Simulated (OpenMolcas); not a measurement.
# SnNH4F (SMILES [NH2][SnH2][F]): a chain of runs, part 3 of 3

OpenMolcas 26.06. Earlier steps stand in the parts before.

## Step 6: The energy along one coordinate at MC-PDFT[tPBE](2,2)/ANO-R1 (sfX2C, RICD fitting) (run 5)

File step5.inp:

```
>>> COPY $CurrDir/step2.RasOrb $Project.RasOrb
>>> ForEach K in (1, 2, 3, 4, 5, 6, 7, 8, 9)

&GATEWAY
 Coord
 $CurrDir/point$K.xyz
 Basis
 ANO-R1
 Group
 NoSym
 RICD

&SEWARD

&RASSCF
 FileOrb
 $Project.RasOrb
 Spin
 1
 Nactel
 2 0 0
 Inactive
 34
 Ras2
 2
 OrbListing
 Nothing
 OrbAppear
 Compact

&MCPDFT
 KSDFT
 T:PBE
>>> EndDo
```

Run with:

```console
export MOLCAS_MEM=1860
pymolcas step5.inp > step5.log
```

The program printed:

```text
--- Start Module: gateway ---

                                              &GATEWAY

                       available to each process: 1.9 GB of memory, 1 thread

++    Symmetry information:
      ---------------------

                    Character Table for C1

                             E
                    a        1  x, y, xy, Rz, z, xz, Ry, yz, Rx, I
--

++    Basis set information:
      ----------------------

      Basis set label: N.ANO-R...3S2P1D.

      Electronic valence basis set:
      ------------------
      Associated Effective Charge   7.000000 au
      Associated Actual Charge      7.000000 au
      Nuclear Model: Finite nucleus - Gaussian distribution
        Gaussian exponent, Xi/bohr**(-2):  6.28656E+08

      Shell  nPrim  nBasis  Cartesian Spherical Contaminant
         s      13       3        X
         p       8       2        X
         d       4       1                 X

      Basis set label: SN.ANO-R...6S5P3D1F.

      Electronic valence basis set:
      ------------------
      Associated Effective Charge  50.000000 au
      Associated Actual Charge     50.000000 au
      Nuclear Model: Finite nucleus - Gaussian distribution
        Gaussian exponent, Xi/bohr**(-2):  1.90677E+08

      Shell  nPrim  nBasis  Cartesian Spherical Contaminant
         s      23       6        X
         p      18       5        X
         d      12       3                 X
         f       6       1                 X

      Basis set label: F.ANO-R...3S2P1D.

      Electronic valence basis set:
      ------------------
      Associated Effective Charge   9.000000 au
      Associated Actual Charge      9.000000 au
      Nuclear Model: Finite nucleus - Gaussian distribution
        Gaussian exponent, Xi/bohr**(-2):  5.35469E+08

      Shell  nPrim  nBasis  Cartesian Spherical Contaminant
         s      13       3        X
         p       8       2        X
         d       4       1                 X

      Basis set label: H.ANO-R...2S1P.

      Electronic valence basis set:
      ------------------
      Associated Effective Charge   1.000000 au
      Associated Actual Charge      1.000000 au
      Nuclear Model: Finite nucleus - Gaussian distribution
        Gaussian exponent, Xi/bohr**(-2):  2.12482E+09

      Shell  nPrim  nBasis  Cartesian Spherical Contaminant
         s       7       2        X
         p       4       1        X
--

++    Molecular structure info:
      -------------------------

                    ************************************************
                    **** Cartesian Coordinates / bohr, angstrom ****
                    ************************************************

     Center  Label                x              y              z                     x              y              z
        1      N1              -1.307796       0.137806      -1.500550             -0.692056       0.072924      -0.794057
        2      SN2              0.940517      -0.123021       1.025932              0.497700      -0.065100       0.542900
        3      F3               0.442007      -3.453474       2.404488              0.233900      -1.827500       1.272400
        4      H4              -2.743232       1.371987      -1.286255             -1.451656       0.726024      -0.680657
        5      H5              -0.636755       0.208104      -3.281995             -0.336956       0.110124      -1.736757
        6      H6               0.213728       1.835113       3.465380              0.113100       0.971100       1.833800
        7      H7               3.958787      -0.192374      -0.069164              2.094900      -0.101800      -0.036600

                    ***************************************
                    *    InterNuclear Distances / bohr    *
                    ***************************************

               1 N1            2 SN2           3 F3            4 H4            5 H5            6 H6
    1 N1       0.000000
    2 SN2      3.392058        0.000000
    3 F3       5.586451        3.638797        0.000000
    4 H4       1.905151        4.599051        6.859476        0.000000
    5 H5       1.904937        4.599529        6.848866        3.126475        0.000000
    6 H6       5.464096        3.211451        5.398774        5.615704        6.992678        0.000000
    7 H7       5.467613        3.211542        5.396431        6.988963        5.621536        5.534363

               7 H7
    7 H7       0.000000

                    *******************************************
                    *    InterNuclear Distances / angstrom    *
                    *******************************************

               1 N1            2 SN2           3 F3            4 H4            5 H5            6 H6
    1 N1       0.000000
    2 SN2      1.795000        0.000000
    3 F3       2.956222        1.925569        0.000000
    4 H4       1.008162        2.433713        3.629878        0.000000
    5 H5       1.008049        2.433966        3.624264        1.654459        0.000000
    6 H6       2.891475        1.699426        2.856908        2.971703        3.700366        0.000000
    7 H7       2.893336        1.699475        2.855668        3.698400        2.974789        2.928659

               7 H7
    7 H7       0.000000

                    **************************************
                    *    Valence Bond Angles / degree    *
                    **************************************
                          Atom centers                 Phi
                      4 H4       1 N1       5 H5       110.29
--

            Nuclear Potential Energy            308.02115241 au

[... 138 lines left out ...]
      Convergence after 14 iterations
[... 12 lines left out ...]
      conf/sym  11     Coeff  Weight
[... 14 lines left out ...]
      RASSCF energy for state  1                  -6330.20959318
[... 42 lines left out ...]
      Dipole Moment (debye):
[... 125 lines left out ...]
      Wave function energy weight                0.00
[... 263 lines left out ...]
      Nuclear repulsion energy =  295.26951033
[... 90 lines left out ...]
      printout of CI-coefficients larger than  0.05 for root  1
[... 9 lines left out ...]
      *                                                    Final results                                                     *
[... 19 lines left out ...]
::    RASSCF root number  1 Total energy:  -6330.23509824
[... 99 lines left out ...]
      Spin density orbitals for root   1 are written to the SPDORB.1 file
[... 117 lines left out ...]
      Total MCPDFT energy for state   1                                 -6333.11981040
[... 281 lines left out ...]
      Convergence after 14 iterations
[... 12 lines left out ...]
      conf/sym  11     Coeff  Weight
[... 14 lines left out ...]
      RASSCF energy for state  1                  -6330.22469265
[... 42 lines left out ...]
      Dipole Moment (debye):
[... 125 lines left out ...]
      Wave function energy weight                0.00
[... 263 lines left out ...]
      Nuclear repulsion energy =  271.73371393
[... 90 lines left out ...]
      printout of CI-coefficients larger than  0.05 for root  1
[... 9 lines left out ...]
      *                                                    Final results                                                     *
[... 19 lines left out ...]
::    RASSCF root number  1 Total energy:  -6330.18884311
[... 99 lines left out ...]
      Spin density orbitals for root   1 are written to the SPDORB.1 file
[... 117 lines left out ...]
      Total MCPDFT energy for state   1                                 -6333.07160196
[... 281 lines left out ...]
      Convergence after 16 iterations
[... 12 lines left out ...]
      conf/sym  11     Coeff  Weight
[... 14 lines left out ...]
      RASSCF energy for state  1                  -6330.14836362
[... 42 lines left out ...]
      Dipole Moment (debye):
[... 125 lines left out ...]
      Wave function energy weight                0.00
[... 263 lines left out ...]
      Nuclear repulsion energy =  245.77013340
[... 90 lines left out ...]
      printout of CI-coefficients larger than  0.05 for root  1
[... 9 lines left out ...]
      *                                                    Final results                                                     *
[... 19 lines left out ...]
::    RASSCF root number  1 Total energy:  -6330.13288371
[... 99 lines left out ...]
      Spin density orbitals for root   1 are written to the SPDORB.1 file
[... 117 lines left out ...]
      Total MCPDFT energy for state   1                                 -6332.99549123
[... 281 lines left out ...]
      Convergence after 13 iterations
[... 12 lines left out ...]
      conf/sym  11     Coeff  Weight
[... 14 lines left out ...]
      RASSCF energy for state  1                  -6330.13127356
[... 42 lines left out ...]
      Dipole Moment (debye):
[... 125 lines left out ...]
      Wave function energy weight                0.00
[... 263 lines left out ...]
      Nuclear repulsion energy =  223.73006956
[... 90 lines left out ...]
      printout of CI-coefficients larger than  0.05 for root  1
[... 9 lines left out ...]
      *                                                    Final results                                                     *
[... 19 lines left out ...]
::    RASSCF root number  1 Total energy:  -6330.13079255
[... 99 lines left out ...]
      Spin density orbitals for root   1 are written to the SPDORB.1 file
[... 117 lines left out ...]
      Total MCPDFT energy for state   1                                 -6332.98859128
[... 281 lines left out ...]
      Convergence after  9 iterations
[... 12 lines left out ...]
      conf/sym  11     Coeff  Weight
[... 14 lines left out ...]
      RASSCF energy for state  1                  -6330.13032035
[... 42 lines left out ...]
      Dipole Moment (debye):
[... 42 lines left out ...]
      NBO located      0.997 non-bonded electrons on atom SN2
      NBO located      0.998 non-bonded electrons on atom SN2
      NBO located      1.001 non-bonded electrons on atom SN2
      NBO located      0.999 non-bonded electrons on atom SN2
      NBO located      0.999 non-bonded electrons on atom SN2
      NBO located      0.999 non-bonded electrons on atom SN2
      NBO located      1.000 non-bonded electrons on atom SN2
      NBO located      1.000 non-bonded electrons on atom SN2
      NBO located      1.000 non-bonded electrons on atom SN2
      NBO located      1.000 non-bonded electrons on atom SN2
      NBO located      1.000 non-bonded electrons on atom SN2
      NBO located      1.000 non-bonded electrons on atom SN2
      NBO located      1.000 non-bonded electrons on atom SN2
      NBO located      1.000 non-bonded electrons on atom SN2
      NBO located      1.000 non-bonded electrons on atom SN2
      NBO located      1.000 non-bonded electrons on atom SN2
      NBO located      1.000 non-bonded electrons on atom SN2
      NBO located      1.000 non-bonded electrons on atom SN2
      NBO located      1.000 non-bonded electrons on atom SN2
      NBO located      1.000 non-bonded electrons on atom F3
      The remaining   11.470 electrons are to be considered as diffuse
--

--

      Average orbitals are written to the RASORB file
      Natural orbitals for root   1 are written to the RASORB.1 file
      Spin density orbitals for root   1 are written to the SPDORB.1 file

--- Stop Module: rasscf /rc=_RC_ALL_IS_WELL_ ---
--- Module rasscf spent 5 seconds ---

--- Start Module: mcpdft ---

                                              &MCPDFT

                       available to each process: 1.9 GB of memory, 1 thread

 ###############################################################################
 ###    WARNING: Deprecation warning: KSDF should be replaced                ###
 ###    with FUNC keyword                                                    ###
 ###############################################################################

++    Wave function specifications:
      -----------------------------

      Number of closed shell electrons          68
      Number of electrons in active shells       2
      Max number of holes in RAS1 space          0
      Max nr of electrons in RAS3 space          0
      Number of inactive orbitals               34
      Number of active orbitals                  2
      Number of secondary orbitals              55
      Spin quantum number                      0.0
      State symmetry                             1
      Number of CSFs                             3
      Number of RASSCF root(s) available         1
--

++    Orbital specifications:
      -----------------------

      Symmetry species                           1
                                                 a
      Frozen orbitals                            0
      Inactive orbitals                         34
      Active orbitals                            2
      RAS1 orbitals                              0
      RAS2 orbitals                              2
      RAS3 orbitals                              0
      Secondary orbitals                        55
      Deleted orbitals                           0
      Number of basis functions                 91
--

++    MCPDFT specifications:
      ----------------------

      Cholesky decomposition                     On
      Type of calculation                        MC-PDFT
      On-Top Functional                          T:PBE
      Exchange scaling factor                    1.00
      Correlation scaling factor                 1.00
      Wave function energy weight                0.00
--

      Numerical integration parameters
      --------------------------------
      Radial quadrature type:                         MHL
      Size of radial grid:                            75
      Lebedev angular grid:                           29
      Angular grid pruned with the crowding factor:  3.00E+00
                                 and fading factor:  6.00E+00
      Screening threshold for integral computation:   1.00E-11
      Radial quadrature accuracy:                     1.00E-25
      Maximum batch size:                             128
      AO values are stored on disk

++    DFT functional specifications:
      ------------------------------
      Using Libxc version: 6.2.2
      Please cite the following reference:
      S. Lehtola, C. Steigemann, M. J.T. Oliveira, and M. A.L. Marques.,  SoftwareX 7, 1–5 (2018) doi:10.1016/j.softx.2017.11.002

      * Perdew, Burke & Ernzerhof
        - J. P. Perdew, K. Burke, and M. Ernzerhof.,  Phys. Rev. Lett. 77, 3865 (1996) doi:10.1103/PhysRevLett.77.3865
        - J. P. Perdew, K. Burke, and M. Ernzerhof.,  Phys. Rev. Lett. 78, 1396 (1997) doi:10.1103/PhysRevLett.78.1396
      * Perdew, Burke & Ernzerhof
        - J. P. Perdew, K. Burke, and M. Ernzerhof.,  Phys. Rev. Lett. 77, 3865 (1996) doi:10.1103/PhysRevLett.77.3865
        - J. P. Perdew, K. Burke, and M. Ernzerhof.,  Phys. Rev. Lett. 78, 1396 (1997) doi:10.1103/PhysRevLett.78.1396
--
   File JOBOLD not found -- use JOBIPH.
      The MO-coefficients are taken from the file:
      JOBIPH
 Reference MC-SCF energies taken from JOBIPH

++    MC-PDFT RESULTS, STATE 0001
      ---------------------------

      MCSCF reference energy                                            -6330.13032035

      Integrated total density:                                                 70.000
      Integrated alpha density before functional transformation:                35.000
      Integrated  beta density before functional transformation:                35.000
      Integrated alpha density  after functional transformation:                35.999
      Integrated  beta density  after functional transformation:                34.001
      Integrated alpha tau     before functional transformation:                 0.000
      Integrated  beta tau     before functional transformation:                 0.000
      Integrated alpha tau      after functional transformation:                 0.000
      Integrated  beta tau      after functional transformation:                 0.000
      NOTE:
      Densities after transformation are intermediate quantities
      and should not be interpreted as real spin densities

      Exchange energy scaling factor                                          1.000000
      Correlation energy scaling factor                                       1.000000

      Integrated alpha exchange energy                                      -91.376970
      Integrated beta  exchange energy                                      -90.423398
      Integrated  correlation   energy                                       -3.302252

      Nuclear Repulsion energy                                            212.67387281
      CASSCF contribution energy                                        -6147.88553346
      On-top energy                                                      -185.10261943

      Total MCPDFT energy for state   1                                 -6332.98815288
--

::    MCPDFT root number  1 Total energy:  -6332.98815288

--- Stop Module: mcpdft /rc=_RC_ALL_IS_WELL_ ---
--- Module mcpdft spent 1 second ---

>>> END FOREACH

.##################.
.# Happy landing! #.
.##################.

    Timing: Wall=241.88 User=227.70 System=13.94
```

Wall time 4 min (1 thread of Intel Xeon Platinum 8259CL at 2.50GHz (Skylake/Cascade Lake), shared host); peak memory 0.27 GiB.

The scan, from its lowest point:

| Sn2–N1 (Å) | energy (kJ/mol) |
| --- | --- |
| 1.795 | 60.0 |
| 1.995 | 0.0 |
| 2.194 | 29.5 |
| 2.494 | 126.6 |
| 2.893 | 252.6 |
| 3.391 | 326.4 |
| 3.990 | 341.2 |
| 4.788 | 344.5 |
| 5.985 | 345.7 |

## Step 7: Summary of results

This closing draws on all 3 parts.

| quantity | value |
| --- | --- |
| run 1, HF/ANO-R0: total energy | -6329.59932 Eh |
| run 1, HF/ANO-R0: dipole moment | 2.47 D |
| run 1, HF/ANO-R0: HOMO energy | -11.42 eV |
| run 1, HF/ANO-R0: LUMO energy | 2.32 eV |
| run 1, HF/ANO-R0: HOMO–LUMO gap | 13.74 eV |
| run 2, CASSCF(2,2)/ANO-R1: total energy | -6330.23510 Eh |
| run 2, CASSCF(2,2)/ANO-R1: dipole moment (CASSCF density) | 4.16 D |
| run 3, CASPT2(2,2)/ANO-R1: lowest energy of the scan | -6331.01429 Eh |
| run 4, SC-NEVPT2(2,2)/ANO-R1: lowest energy of the scan | -6331.01276 Eh |
| run 5, MC-PDFT[tPBE](2,2)/ANO-R1: lowest energy of the scan | -6333.11981 Eh |

In words: Mulliken charges (run 1, HF/ANO-R0) run from -0.75 on N1 to +1.01 on Sn2.
